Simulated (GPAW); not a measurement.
Input of a GPAW 26.7.0 run:

run.py

```python
from ase import Atoms
from ase.eos import EquationOfState
from ase.io import Trajectory
from ase.units import GPa
from ase.parallel import parprint
from gpaw import GPAW, PW

atoms = Atoms(['Ir', 'Co'],
              cell=[[1.3242119532, 0.7645341276, 4.1647751762],
                    [-1.3242119532, 0.7645341276, 4.1647751762],
                    [0.0, -1.5290682553, 4.1647751762]],
              scaled_positions=[[0.5, 0.5, 0.5],
                                [0.0, 0.0, 0.0]],
              pbc=True)
atoms.set_initial_magnetic_moments([0.6, 2.0])

traj = Trajectory('eos.traj', 'w')
volumes, energies = [], []
for x in [0.94, 0.96, 0.98, 1.0, 1.02, 1.04, 1.06]:
    a = atoms.copy()
    a.set_cell(atoms.cell * x**(1 / 3), scale_atoms=True)
    calc = GPAW(mode=PW(600),
                xc='LDA',
                kpts={'size': (8, 8, 8), 'gamma': True},
                occupations={'name': 'fermi-dirac', 'width': 0.05},
                nbands=24,
                convergence={'density': 1e-05, 'energy': 1e-05},
                maxiter=150,
                txt=f'eos-{x:.2f}.txt')
    a.calc = calc
    energies.append(a.get_potential_energy(force_consistent=True))
    volumes.append(a.get_volume())
    p = -a.get_stress()[:3].mean() / GPa
    calc.write(f'eos-{x:.2f}.gpw')
    traj.write(a)
    parprint(f'{x:.2f} {volumes[-1]:10.4f} A^3 {energies[-1]:14.6f} eV {p:9.3f} GPa', flush=True)

v0, e0, B = EquationOfState(volumes, energies, eos='birchmurnaghan').fit()
parprint(f'V0 = {v0:.4f} A^3, E0 = {e0:.6f} eV, B0 = {B / GPa:.2f} GPa')
```

Potentials or basis: the program's PAW data sets (release 1.2.1) made for this functional, pw.

Command:

```console
$ OMP_NUM_THREADS=1 mpirun -n 4 gpaw python run.py
```

**Question.** Estimate the pressure derivative of the bulk modulus.

**Answer.** 5.5 (rough: it moves with the points fitted).

**Question.** Estimate the equilibrium volume.

**Answer.** 12.06 Å³/atom.

**Question.** Predict the bulk modulus at fixed shape and positions.

**Answer.** 316 GPa.

Energy against volume, from the lowest point:
```tsv
volume (Å³/atom)	energy (meV/atom)
11.890	2.16
12.143	0.00
12.396	8.17
12.649	25.06
12.902	49.32
13.155	80.23
13.408	117.20
```

Caveat: the cell was scaled at fixed shape and fractional positions, which overstates the stiffness of a crystal with free parameters, most of all of layers and chains; the program warned that so skewed a cell can give wrong results. The run has no spin-orbit coupling, so splittings on Ir are missing.

Time and hardware: the LDA equation of state behind this (2 atoms in its input) took 4.3 min on 4 MPI ranks of Arm Neoverse V2. The host was shared with other jobs.
